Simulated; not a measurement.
# SrNi2As2: relaxation and properties, part 4 of 4

This session takes SrNi2As2 and sets out to find the equilibrium cell and see whether it has a gap, which orbitals make up the states near it and how charge is shared.

DFT LDA, scalar-relativistic, plane waves, PAW.

## 5. Static run: bands, density of states and charges

input.yaml

```yaml
crystal:
  lattice:
    - [-2.0354978567, 2.0354978567, 4.9972979335]
    - [2.0354978567, -2.0354978567, 4.9972979335]
    - [2.0354978567, 2.0354978567, -4.9972979335]
  atoms:
    - { symbol: Sr, position: [0.0, 0.0, 0.0] }
    - { symbol: Ni, position: [0.25, 0.75, 0.5] }
    - { symbol: Ni, position: [0.75, 0.25, 0.5] }
    - { symbol: As, position: [0.6376987598, 0.6376987598, 0.0] }
    - { symbol: As, position: [0.3623012402, 0.3623012402, 0.0] }
basis:
  ecutwfc: 420
kpoints:
  mp_grid: { grid: [12, 12, 12] }
  band_path:
    path:
      - [[0.0, 0.0, 0.0], [0.0, 0.0, 0.5], [0.25, 0.25, 0.25], [0.0, 0.5, 0.0], [0.0, 0.0, 0.0], [0.5, 0.5, -0.5], [0.29147733, 0.70852267, -0.29147733]]
      - [[-0.29147733, 0.29147733, 0.29147733], [0.0, 0.0, 0.0]]
      - [[0.0, 0.0, 0.5], [-0.08295467, 0.08295467, 0.5]]
      - [[0.5, 0.5, -0.08295467], [0.5, 0.5, -0.5]]
    npoints: 14
hamiltonian:
  xc: lda
scf:
  occupations: { method: gaussian, width: 0.1 }
  n_extra_bands: 12
output:
  forces: true
  stress: true
  eigenvalues: true
  populations: true
  dos: { projected: true, de: 0.02, nscf_kmesh: { grid: [18, 18, 18] } }
  bader: true
  write_density: true
  write_potential: true
  elf: true
  volumetric_format: npy
```

Command:

```
$ dft run input.yaml --threads 2 --pin off --max-ram 5120MiB --backend cpu --events-out ev --progress --plain --runs-dir out
```

The log of the run:

```text
Warning: RAYON_NUM_THREADS=2 ignored (pool sized by the plan → 2); use --threads N
scf.n_extra_bands = 12 over 38 filled bands (N_el = 76.0): the run solves 50 bands
Engine: dft, aarch64-unknown-linux-gnu
Pseudopotentials: kind: paw
Pseudopotential: Sr, paw, valence charge 10, recommended cutoff 420 eV (normal), Sr.paw
Pseudopotential: Ni, paw, valence charge 18, recommended cutoff 420 eV (normal), Ni.paw
Pseudopotential: As, paw, valence charge 15, recommended cutoff 420 eV (normal), As.paw
Functional definition: SPW92
  exchange = slater_x
  correlation = pw_c
Crystal: 5 atoms, lattice volume = 82.820 Å³
Basis set: ecut = 420 eV, 1637 PW (Γ)
Bands: 50, of which v1, the nominal top of the filled ones, is band 38 counted from 1 (37 counted from 0)
Symmetry: 16 space group operations
Space group: I4/mmm (ITA 139), of the structure as read, at distance tolerance 4.4e-5 Å
k-points: 163 of 1728
Non-local potential: Sr, projectors of the file, l = 0: 3, l = 1: 2, l = 2: 2
Non-local potential: Ni, projectors of the file, l = 0: 3, l = 1: 2, l = 2: 3, l = 3: 1
Non-local potential: As, projectors of the file, l = 0: 2, l = 1: 2, l = 2: 3, l = 3: 1
PAW form: soft (Blöchl's): semilocal exchange-correlation on the pseudo side does not see the compensation charge
PAW frozen core: Sr, regenerated for the run's functional, and the local potential with it (the file was generated under x = pbe(κ = 0.804, μ = 0.2195149727645171), c = pbe(β = 0.06672455060314922))
PAW frozen core: Ni, regenerated for the run's functional, and the local potential with it (the file was generated under x = pbe(κ = 0.804, μ = 0.2195149727645171), c = pbe(β = 0.06672455060314922))
PAW frozen core: As, regenerated for the run's functional, and the local potential with it (the file was generated under x = pbe(κ = 0.804, μ = 0.2195149727645171), c = pbe(β = 0.06672455060314922))
PAW one-centre angular grid: Sr, 110 points (default); XC on 64 Gauss nodes
PAW one-centre angular grid: Ni, 590 points (default); XC on 64 Gauss nodes
PAW one-centre angular grid: As, 590 points (default); XC on 64 Gauss nodes
Initial density: superposition of atomic densities (neutral atoms: chi_scale 0, normalization atom), corrected by the library's trained network
Initial wavefunctions: pseudopotential atomic-orbital guess
Functional: x = slater, c = lda
SCF iter   1: F=—  HF=-24542.129791 eV  |F-HF|=—  |Δ(HF+E_count)|=         —  Δρ=7.81e-3  dr2=2.82e-2  ethr=1.77e-3  ⟨swp⟩=7.0  Hψ=34424  notcnv=0  defer=228
preconditioner: auto → Kerker (q_TF=auto, 2.689 Å⁻¹)  [metal: Δε(μ)=0.001 eV  Ē_g=11.023 eV  σ=0.100 eV  W_gap=0.01  n_scr=32 (ndim 8)  ℏωp=25.2 eV  f_vac=0.000  D(μ)=2.62/eV (n_scr^D=14)]
SCF iter   2: F=—  HF=-24542.128532 eV  |F-HF|=—  |Δ(HF+E_count)|=   1.26e-3  Δρ=3.78e-3  dr2=5.73e-3  ethr=3.71e-5  ⟨swp⟩=2.0  Hψ=13976  notcnv=0  defer=279
SCF iter   3: F=—  HF=-24542.127351 eV  |F-HF|=—  |Δ(HF+E_count)|=   1.18e-3  Δρ=1.06e-3  dr2=1.52e-3  ethr=7.54e-6  ⟨swp⟩=2.0  Hψ=9739  notcnv=0  defer=279
SCF iter   4: F=—  HF=-24542.127153 eV  |F-HF|=—  |Δ(HF+E_count)|=   1.97e-4  Δρ=4.16e-4  dr2=2.80e-4  ethr=2.00e-6  ⟨swp⟩=1.1  Hψ=7497  notcnv=0  defer=279
SCF iter   5: F=—  HF=-24542.127094 eV  |F-HF|=—  |Δ(HF+E_count)|=   5.94e-5  Δρ=2.40e-4  dr2=6.87e-5  ethr=3.69e-7  ⟨swp⟩=2.1  Hψ=9906  notcnv=0  defer=279
SCF iter   6: F=—  HF=-24542.127088 eV  |F-HF|=—  |Δ(HF+E_count)|=   6.02e-6  Δρ=5.85e-5  dr2=6.58e-6  ethr=9.04e-8  ⟨swp⟩=1.3  Hψ=7552  notcnv=0  defer=279
SCF iter   7: F=—  HF=-24542.127087 eV  |F-HF|=—  |Δ(HF+E_count)|=   1.22e-6  Δρ=1.91e-5  dr2=7.86e-7  ethr=8.65e-9  ⟨swp⟩=1.9  Hψ=9211  notcnv=0  defer=279
SCF iter   8: F=—  HF=-24542.127087 eV  |F-HF|=—  |Δ(HF+E_count)|=   1.86e-7  Δρ=1.39e-5  dr2=3.42e-7  ethr=1.03e-9  ⟨swp⟩=2.0  Hψ=11121  notcnv=0  defer=279
SCF iter   9: F=—  HF=-24542.127087 eV  |F-HF|=—  |Δ(HF+E_count)|=   9.28e-8  Δρ=8.28e-6  dr2=1.04e-7  ethr=4.50e-10  ⟨swp⟩=2.0  Hψ=10216  notcnv=0  defer=279
SCF iter  10: F=-24542.127086 eV  HF=-24542.127086 eV  |F-HF|=7.17e-10  |Δ(HF+E_count)|=   2.52e-8  Δρ=1.01e-6  dr2=1.29e-9  ethr=1.32e-10  ⟨swp⟩=14.8  Hψ=59641  notcnv=0
SCF 1 converged in 10 iterations: F = -24542.127086 eV  dr2 = 1.29e-9
NSCF: frozen V_eff on 130 k-points
NSCF: frozen V_eff on 480 k-points
SCF converged after 10 iterations
Free energy (F): -24542.127086 eV
Harris-Foulkes:  -24542.127086 eV  (|F-HF|=7.17e-10)
Internal energy: -24542.114097 eV  (E = F + TS)
E sigma→0 (E₀):  -24542.120592 eV
Entropy (-TS):   -0.012989 eV (-2.598 meV/atom)
Fermi energy:    13.961897 eV
--- Per-component energies (eV) ---
  E_band       = -1118.146683
  E_kinetic    = 1033.038260
  E_local      = -13255.923035  (includes V_loc(G=0)·N_el)
  E_nonlocal   = 164.386193
  E_hartree    = 6073.780436
  E_xc         = -503.150831
  E_vxc        = -545.934870  (∫ρ·V_xc dr)
  E_paw        = -9242.165366  (= ΣΔE_a)
  E_vpaw       = -661.274851  (= ΣTr[D̂ρ^β])
  E_aug_tail   = 0.000867  (compensation charges beyond the density's cutoff)
  E_ewald      = -8817.393458
  E_core_change = 5.312836  (= ΣΔE_core)
  E_smearing   = -0.012989  (= −TS)
  E_closure    = 0.000000  (closes the sum)
  Σ components = -24542.127086   (vs F -24542.127086, Δ=0.00e0)
--- Forces (eV/Å), atoms counted from 1 ---
  atom   1  Sr    -0.00000000     0.00000000    -0.00000000
  atom   2  Ni    -0.00000000     0.00000000     0.00000000
  atom   3  Ni     0.00000000    -0.00000000     0.00000000
  atom   4  As     0.00000000     0.00000000    -0.00092465
  atom   5  As     0.00000000     0.00000000     0.00092465
  max |Σ_I F_I| component: 8.67e-19 eV/Å
--- Stress (GPa, compression-positive) ---
        0.009339       0.000000      -0.000000
        0.000000       0.009339      -0.000000
       -0.000000       0.000000       0.031801
  P = ⅓ Tr σ = 0.0168 GPa (0.168 kbar)
--- Band table (eV; the first three rows and the last of 163) ---
  k-point 0: bands = ["-88.4236", "-88.4204", "-49.2853", "-49.2853", "-49.2822", "-49.2779", "-49.2631", "-49.2631", "-22.0100", "-21.9824", "-21.9824", "-21.9718", "-21.9718", "-21.9703", "-21.9151", "-21.9147", "-21.9039", "-21.8998", "-20.6823", "-2.8899", "-2.7953", "-2.7953", "0.5732", "3.4557", "7.7224", "10.1151", "10.1151", "10.5491", "10.5491", "10.7816", "11.0097", "12.1795", "12.3572", "12.4213", "12.5554", "12.5554", "13.0564", "14.4713", "15.0500", "15.0500", "16.9743", "17.0499", "17.2179", "18.6819", "19.6859", "20.2781", "20.7161", "20.7161", "22.8632", "22.8632"]
  k-point 1: bands = ["-88.4235", "-88.4205", "-49.2854", "-49.2836", "-49.2821", "-49.2780", "-49.2648", "-49.2630", "-22.0100", "-21.9827", "-21.9824", "-21.9720", "-21.9718", "-21.9703", "-21.9149", "-21.9147", "-21.9038", "-21.8999", "-20.6805", "-2.8833", "-2.8326", "-2.8096", "0.6952", "3.4226", "7.8127", "9.8992", "10.1279", "10.2813", "10.5846", "10.8634", "11.0679", "12.1500", "12.3479", "12.3631", "12.4315", "12.5120", "13.1632", "14.0600", "14.6032", "15.7155", "17.1590", "17.4725", "17.5115", "19.0828", "19.6375", "19.8099", "20.7072", "20.9650", "21.7236", "22.9077"]
  k-point 2: bands = ["-88.4232", "-88.4208", "-49.2859", "-49.2816", "-49.2792", "-49.2784", "-49.2693", "-49.2626", "-22.0100", "-21.9837", "-21.9826", "-21.9723", "-21.9715", "-21.9701", "-21.9145", "-21.9144", "-21.9038", "-21.9002", "-20.6755", "-2.9142", "-2.8664", "-2.8486", "1.0076", "3.3460", "7.9806", "9.5000", "9.6517", "10.1651", "10.6709", "11.0557", "11.1802", "12.1039", "12.2268", "12.2792", "12.2880", "12.3963", "13.2569", "13.6472", "14.0536", "16.8315", "17.1581", "17.8903", "18.6033", "18.7619", "19.4037", "19.7371", "20.6824", "20.7819", "21.5478", "22.7380"]
  k-point 162: bands = ["-88.4236", "-88.4204", "-49.2852", "-49.2852", "-49.2822", "-49.2779", "-49.2631", "-49.2631", "-22.0113", "-21.9846", "-21.9846", "-21.9695", "-21.9695", "-21.9692", "-21.9164", "-21.9134", "-21.9026", "-21.9012", "-20.6811", "-3.0156", "-2.7970", "-2.7970", "1.8116", "1.8344", "8.7109", "10.1665", "10.1665", "10.3352", "10.3352", "10.7724", "11.0289", "11.7199", "12.4242", "12.7463", "12.7463", "13.0564", "14.2475", "14.4892", "14.8128", "16.1229", "16.1238", "16.1238", "18.5754", "18.6697", "19.1946", "19.1946", "19.3812", "19.8390", "19.8390", "20.3712"]
--- Löwdin populations: 5 sites ---
  site symbol       q [e]
     0     Sr      8.4146
     1     Ni     17.6092
     2     Ni     17.6092
     3     As     15.7218
     4     As     15.7218
  spilling = 0.012151 (of n_electrons = 76.000000)
--- Bader charges: 5 sites ---
  site symbol  charge [e]  shift [e]
     0     Sr      1.2586     0.0000
     1     Ni     -0.1392     0.0016
     2     Ni     -0.1391     0.0016
     3     As     -0.4902     0.0016
     4     As     -0.4902     0.0016
  estimated error of the sums over rays = 6.4e-4 e
```

Run time: 1.7 min. Hardware: 2 threads of Arm Neoverse V2, shared host; peak memory 1.2 GiB.

Per atom:

| atom | Löwdin electrons | Bader charge (e) | Bader volume (Å³) |
| --- | --- | --- | --- |
| Sr1 | 8.41 | +1.26 | 17.3 |
| Ni2 | 17.61 | -0.14 | 13.3 |
| Ni3 | 17.61 | -0.14 | 13.3 |
| As4 | 15.72 | -0.49 | 19.5 |
| As5 | 15.72 | -0.49 | 19.5 |

The Löwdin counts miss 0.92 of the 76 electrons, which the atomic orbitals do not span, so they are no charges.

From bands.tsv, the levels nearest the Fermi level at the path's corners, in eV from the Fermi level:

```tsv
point	band 35	band 36	band 37	band 38	band 39	band 40	band 41	band 42
Γ	-1.41	-1.41	-0.91	0.51	1.09	1.09	3.01	3.09
X	-1.66	-1.41	-1.38	-0.76	-0.70	0.31	4.11	4.60
P	-1.66	-1.41	-1.41	-0.72	-0.72	0.14	5.29	5.50
N	-1.79	-1.42	-0.18	0.52	0.96	1.03	2.60	3.41
Γ	-1.41	-1.41	-0.91	0.51	1.09	1.09	3.01	3.09
M	-1.22	-0.91	0.29	0.53	0.85	2.16	2.16	2.16
S	-1.97	-0.77	-0.25	-0.23	1.32	2.19	2.74	2.80
S0	-1.97	-0.77	-0.25	-0.23	1.32	2.19	2.74	2.80
Γ	-1.41	-1.41	-0.91	0.51	1.09	1.09	3.01	3.09
X	-1.66	-1.41	-1.38	-0.76	-0.70	0.31	4.11	4.60
R	-1.68	-1.30	-1.06	-0.75	-0.70	0.43	4.24	4.48
G	-1.68	-1.30	-1.06	-0.75	-0.70	0.43	4.24	4.48
M	-1.22	-0.91	0.29	0.53	0.85	2.16	2.16	2.16
```

States per cell in windows of 1 eV, from dos.tsv and pdos.tsv (zero at the Fermi level):

| from | to | total | Ni 4s | Ni 3d | As 4p |
| --- | --- | --- | --- | --- | --- |
| -6 | -5 | 2.63 | 0.37 | 0.38 | 1.65 |
| -5 | -4 | 2.88 | 0.13 | 0.79 | 1.77 |
| -4 | -3 | 4.60 | 0.04 | 2.12 | 2.26 |
| -3 | -2 | 6.19 | 0.03 | 5.30 | 0.48 |
| -2 | -1 | 7.15 | 0.04 | 6.38 | 0.37 |
| -1 | 0 | 4.22 | 0.09 | 2.84 | 0.92 |
| 0 | 1 | 2.09 | 0.05 | 0.77 | 0.89 |
| 1 | 2 | 1.54 | 0.09 | 0.37 | 0.73 |
| 2 | 3 | 1.24 | 0.15 | 0.19 | 0.37 |
| 3 | 4 | 2.60 | 0.45 | 0.15 | 0.26 |
| 4 | 5 | 3.64 | 0.29 | 0.15 | 0.36 |
| 5 | 6 | 3.65 | 0.24 | 0.09 | 0.31 |

A further 48 or so states lie below the table's range.

Axes a, b and c in the maps are those of this run's conventional cell (a, b, c = 4.071, 4.071, 9.995 Å).

Density in a lattice plane of the grid's cell (edges 4.07 and 9.99 Å, at 0.000 of the third edge), which holds Sr and Ni and As.

Ten even steps from ' ' (0.05 e/Å³) to '@' (54.12 e/Å³):
```
                    
                    
                    
          ..        
        ::@@::      
          ..        
++..              ..
::                  
                    
                    
                    
::                  
++..              ..
          ..        
        ::@@::      
          ..        
                    
                    
                    
                    
```
Columns run along the first of these edges and rows up along the second, over one cell in 10 and 20 even steps from the bottom left corner. Atoms in the plane (fractional): Sr at (0.00, 0.00), Ni at (0.50, 0.25), Ni at (0.50, 0.75), As at (0.00, 0.64), As at (0.00, 0.36).

ELF in the same plane.

Ten even steps from ' ' (0.00) to '@' (0.85):
```
%%@@%%..  ..  ..%%@@
%%++....::--::....++
    ..::::::::::..  
::::::::--==--::::::
++++--::==%%++::--++
++****::--==--::****
::--##++::::::++##--
::++####==--==####++
####**==::..::==**##
**++==::..  ..::==++
####**==::..::==**##
::++####==--==####++
::--##++::::::++##--
++****::--==--::****
++++--::++%%==::--++
::::::::--==--::::::
    ..::::::::::..  
%%++....::--::....++
%%@@%%..  ..  ..%%@@
  ##@@::      ::@@##
```
Columns run along the first of these edges and rows up along the second, over one cell in 10 and 20 even steps from the bottom left corner. Atoms in the plane (fractional): Sr at (0.00, 0.00), Ni at (0.50, 0.25), Ni at (0.50, 0.75), As at (0.00, 0.64), As at (0.00, 0.36).

Both are smooth fields of the valence electrons: close to the nuclei they are not physical.

Outside the cores ELF peaks at 0.66 beside As, off the lines to its neighbours, 0.9 Å from As.

## 6. Outcome

The summary covers parts 1 to 4. Changes of volume or cell count from the first structure of part 1.

```
                                                               quantity                                                                      value
                                            relaxed cell (conventional)  a = 4.071 Å, b = 4.071 Å, c = 9.995 Å, α = 90.00°, β = 90.00°, γ = 90.00°
                                                   space group (0.01 Å)                                                           I4/mmm (No. 139)
                                                                 volume                                                              16.56 Å³/atom
formation energy (elements from runs with the same settings, not shown)                                                              -0.74 eV/atom
                                                                    gap                                                               none (metal)
                                              states at the Fermi level                                                       2.35 per eV per cell
                                                          Bader charges                                             Sr +1.26, Ni -0.14, As -0.49 e
```

Relaxation lowered the volume by 5.0 %. Against the measured lattice constant a of SrNi2As2, 4.1483 Å (300 K; “Non-Fermi-liquid behaviors associated with a magnetic quantum-critical point in Sr(Co1-xNix)2As2 single crystals”, 2019, arxiv:1907.08238), the calculated 4.071 Å is off by -1.9 %. 2 values of this kind are on record (4.1374 to 4.1483 Å); this one was drawn at random, those with a stated uncertainty first. Measured lattice constant c of SrNi2As2: 10.188 Å (124 K; “Superconductivity in SrNi2As2 Single Crystals”, 2008, arxiv:0808.1694). This calculation gives 9.995 Å (-1.9 %). 2 values of this kind are on record (10.188 to 10.231 Å); this one was drawn at random, those with a stated uncertainty first. That is the cell relaxed with LDA, without thermal expansion or zero-point motion. There is no gap at this level. Of the projected weight within 0.25 eV of the Fermi level, the largest part is Ni 3d (57 %) and As 4p (37 %). The projections leave out shells that the potentials don't hold, such as empty d states. Bader charges reach 1.3 e, so charge transfer in this metal is strong. Spin polarisation is off in the runs that give these values; a magnetic solution could lie lower.
